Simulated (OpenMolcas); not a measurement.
# Mo⁴⁺ among point charges: CASSCF and CASPT2 levels and susceptibility, part 2 of 2

How does a field of 6 point charges split the states of Mo⁴⁺, and what χT follows?

OpenMolcas 26.06; ANO-RCC-VTZP, DKH2, active space 2 electrons in 5 orbitals (4d), orbitals: per spin and parity. Surroundings: 6 point charges of -1 e arranged as a tetragonal octahedron (D4h), 1.78 Å from the ion, with the axial distance 1.869 Å. Earlier steps stand in the parts before.

## (6) CASPT2: IPEA 0.25, imaginary shift 0.1 (closed shells correlated: 4s 4p)

Contents of a.inp:

```
>>> COPY JOB001 $Project.JobIph
&CASPT2
Multistate=10 1 2 3 4 5 6 7 8 9 10
NoMult
Frozen=8 6
IPEA=0.25
Imaginary=0.1
MaxIter=60
WThr=0.0 0.3 0.05
PrWF=0.5
NoMix
>>> COPY JOB002 $Project.JobIph
&CASPT2
Multistate=15 1 2 3 4 5 6 7 8 9 10 11 12 13 14 15
NoMult
Frozen=8 6
IPEA=0.25
Imaginary=0.1
MaxIter=60
WThr=0.0 0.3 0.05
PrWF=0.5
NoMix
```

The log of the run:

```text
Orbital specifications:
      -----------------------

      Symmetry species                           1   2
                                                ag  au
      Frozen orbitals                            8   6
      Inactive orbitals                          1   3
      Active orbitals                            5   0
      Secondary orbitals                        22  23
      Deleted orbitals                           0   0
      Number of basis functions                 36  32
Type of calculation                        SS-CASPT2
      Fock operator                              state-specific
      IPEA shift                                 0.25
      Real shift                                 0.00
      Imaginary shift                            0.10
      The input orbitals will be transformed to quasi-canonical
Reference energy:       -4049.5670721713
      E2 (Non-variational):      -0.2640080829
      Shift correction:          -0.0000989334
      E2 (Variational):          -0.2641070164
      Total energy:           -4049.8311791877
      Residual norm:              0.0000009421
      Reference weight:           0.95454
      Contributions to the CASPT2 correlation energy
      Active & Virtual Only:         -0.0052198631
      One Inactive Excited:          -0.0946947399
      Two Inactive Excited:          -0.1640934799
Reference energy:       -4049.5636840450
      E2 (Non-variational):      -0.2644610248
      Shift correction:          -0.0001004686
      E2 (Variational):          -0.2645614934
      Total energy:           -4049.8282455384
      Residual norm:              0.0000000564
      Reference weight:           0.95428
      Contributions to the CASPT2 correlation energy
      Active & Virtual Only:         -0.0052858727
      One Inactive Excited:          -0.0950914865
      Two Inactive Excited:          -0.1640836656
::    CASPT2 Root  1     Total energy:  -4049.83117919
::    CASPT2 Root  2     Total energy:  -4049.82824554
::    CASPT2 Root  3     Total energy:  -4049.82824557
::    CASPT2 Root  4     Total energy:  -4049.79430326
::    CASPT2 Root  5     Total energy:  -4049.79118847
::    CASPT2 Root  6     Total energy:  -4049.79118848
::    CASPT2 Root  7     Total energy:  -4049.74993456
::    CASPT2 Root  8     Total energy:  -4049.75290368
::    CASPT2 Root  9     Total energy:  -4049.75290368
::    CASPT2 Root 10     Total energy:  -4049.74000537
Orbital specifications:
      -----------------------

      Symmetry species                           1   2
                                                ag  au
      Frozen orbitals                            8   6
      Inactive orbitals                          1   3
      Active orbitals                            5   0
      Secondary orbitals                        22  23
      Deleted orbitals                           0   0
      Number of basis functions                 36  32
Type of calculation                        SS-CASPT2
      Fock operator                              state-specific
      IPEA shift                                 0.25
      Real shift                                 0.00
      Imaginary shift                            0.10
      The input orbitals will be transformed to quasi-canonical
Reference energy:       -4049.5111585779
      E2 (Non-variational):      -0.2748427314
      Shift correction:          -0.0001267789
      E2 (Variational):          -0.2749695103
      Total energy:           -4049.7861280882
      Residual norm:              0.0000000864
      Reference weight:           0.95050
      Contributions to the CASPT2 correlation energy
      Active & Virtual Only:         -0.0134358073
      One Inactive Excited:          -0.0937985611
      Two Inactive Excited:          -0.1676083630
Reference energy:       -4049.5101343684
      E2 (Non-variational):      -0.2739006071
      Shift correction:          -0.0001156126
      E2 (Variational):          -0.2740162197
      Total energy:           -4049.7841505881
      Residual norm:              0.0000000471
      Reference weight:           0.95135
      Contributions to the CASPT2 correlation energy
      Active & Virtual Only:         -0.0123520712
      One Inactive Excited:          -0.0947078650
      Two Inactive Excited:          -0.1668406709
::    CASPT2 Root  1     Total energy:  -4049.78612809
::    CASPT2 Root  2     Total energy:  -4049.78415059
::    CASPT2 Root  3     Total energy:  -4049.78149854
::    CASPT2 Root  4     Total energy:  -4049.78149853
::    CASPT2 Root  5     Total energy:  -4049.77908004
::    CASPT2 Root  6     Total energy:  -4049.73875840
::    CASPT2 Root  7     Total energy:  -4049.73745368
::    CASPT2 Root  8     Total energy:  -4049.73745368
::    CASPT2 Root  9     Total energy:  -4049.73943507
::    CASPT2 Root 10     Total energy:  -4049.72688137
::    CASPT2 Root 11     Total energy:  -4049.72688133
::    CASPT2 Root 12     Total energy:  -4049.71535193
::    CASPT2 Root 13     Total energy:  -4049.69594064
::    CASPT2 Root 14     Total energy:  -4049.69571212
::    CASPT2 Root 15     Total energy:  -4049.61904183
```

This run: 2.3 s of run time, 1 thread, shared host.

SS-CASPT2: lowest energy less the reference's lowest, -0.2641 hartree; reference weights 0.944 to 0.955.

States without spin-orbit coupling:

| state | degeneracy | E (cm-1) | free-ion L (%) |
| --- | --- | --- | --- |
| 3A2 | 1 | 0 | F (95) |
| 3E | 2 | 644 | F (97) |
| 3B2 | 1 | 8093 | F (100) |
| 3E | 2 | 8777 | F (99) |
| 1B2 | 1 | 9888 | D (73) |
| 1B1 | 1 | 10322 | D (59) |
| 1E | 2 | 10904 | D (72) |
| 1A1 | 1 | 11434 | D (59) |
| 3E | 2 | 17179 | P (96) |
| 3B1 | 1 | 17831 | F (100) |
| 3A2 | 1 | 20010 | P (95) |
| 1A1 | 1 | 20136 | G (87) |
| 1B2 | 1 | 20284 | G (73) |
| 1E | 2 | 20570 | G (82) |
| 1E | 2 | 22891 | G (90) |
| 1A2 | 1 | 25421 | G (100) |
| 1B1 | 1 | 29681 | G (59) |
| 1A1 | 1 | 29732 | G (59) |
| 1A1 | 1 | 46559 | S (87) |

With spin-orbit coupling:

```
E (cm-1)  Degeneracy  Label  2S+1               g
       0           1     A1     3                
     230           2      E     3  0.00 0.00 2.40
     520           1     B1     3                
     710           1     B2     3                
    1710           2      E     3  0.00 0.00 0.98
    1880           1     A2     3                
    2420           1     A1     3                
    8500           2      E     3  0.00 0.00 2.74
    8560           1     B2     3                
    8790           1     B1     3                
    9590           2      E     3  0.00 0.00 1.56
    9600           1     B1     3                
    9870           1     A2     3                
    9950           1     A1     3                
   11020           1     B1     1                
   11290           1     B2     1                
   11930           2      E     1  0.00 0.00 0.08
   12120           1     A1     1                
   17380           1     A1     3                
   17600           1     A2     3                
   17920           2      E     3  0.00 0.00 1.34
   18330           1     B2     3                
   18470           1     B1     3                
   18540           1     B2     3
```

Powder χT (cm³ K/mol): 0.00 at 2 K, 0.00 at 5 K, 0.01 at 10 K, 0.01 at 20 K, 0.03 at 50 K, 0.08 at 100 K, 0.13 at 150 K, 0.18 at 200 K, 0.22 at 250 K, 0.26 at 300 K.

## (7) The methods side by side

A. CASSCF
B. SS-CASPT2, IPEA 0.25, imaginary shift 0.1 (closed shells correlated: 4s 4p)

| method | ground state | first state of that spin (cm-1) | first gap with spin-orbit (cm-1) | χT at 300 K |
| --- | --- | --- | --- | --- |
| A | 3A2 | 3E 743.6 | 232.6 | 0.28 |
| B | 3A2 | 3E 643.9 | 229.9 | 0.26 |

## (8) Results

This closing draws on all 2 parts.

| quantity | value |
| --- | --- |
| method | SS-CASPT2, IPEA 0.25, imaginary shift 0.1 (closed shells correlated: 4s 4p) |
| spin-free ground state | 3A2, 1-fold in its orbital part |
| first state of the same spin within the active space | 3E at 644 cm⁻¹ |
| lowest level | 1-fold A1 |
| next level | 229.9 cm⁻¹ |
| χT at 300 K | 0.26 cm³ K/mol |
| effective moment at 300 K | 1.46 μB |

Cost by method:

| method | time of its own steps | time with the reference |
| --- | --- | --- |
| A. CASSCF | 3.2 s | 3.2 s |
| B. SS-CASPT2, IPEA 0.25, imaginary shift 0.1, +4s 4p | 2.3 s | 5.5 s |

Times are of one thread on a shared host.

**Reading.** The spin-free ground state (3A2) comes to 95 % from free-ion F terms and keeps the highest spin of the shell. χT at 300 K is 0.26, against 1.00 cm³ K/mol for the spin alone, so spin-orbit coupling lowers it. The field of point charges can differ much from that of real complexes. Point charges carry no covalency, so the field is a model and not that of real ligands.

Of two timed runs behind this, the shorter took 2.3 s of wall time and the longer 3.2 s, on one thread (processor not recorded).
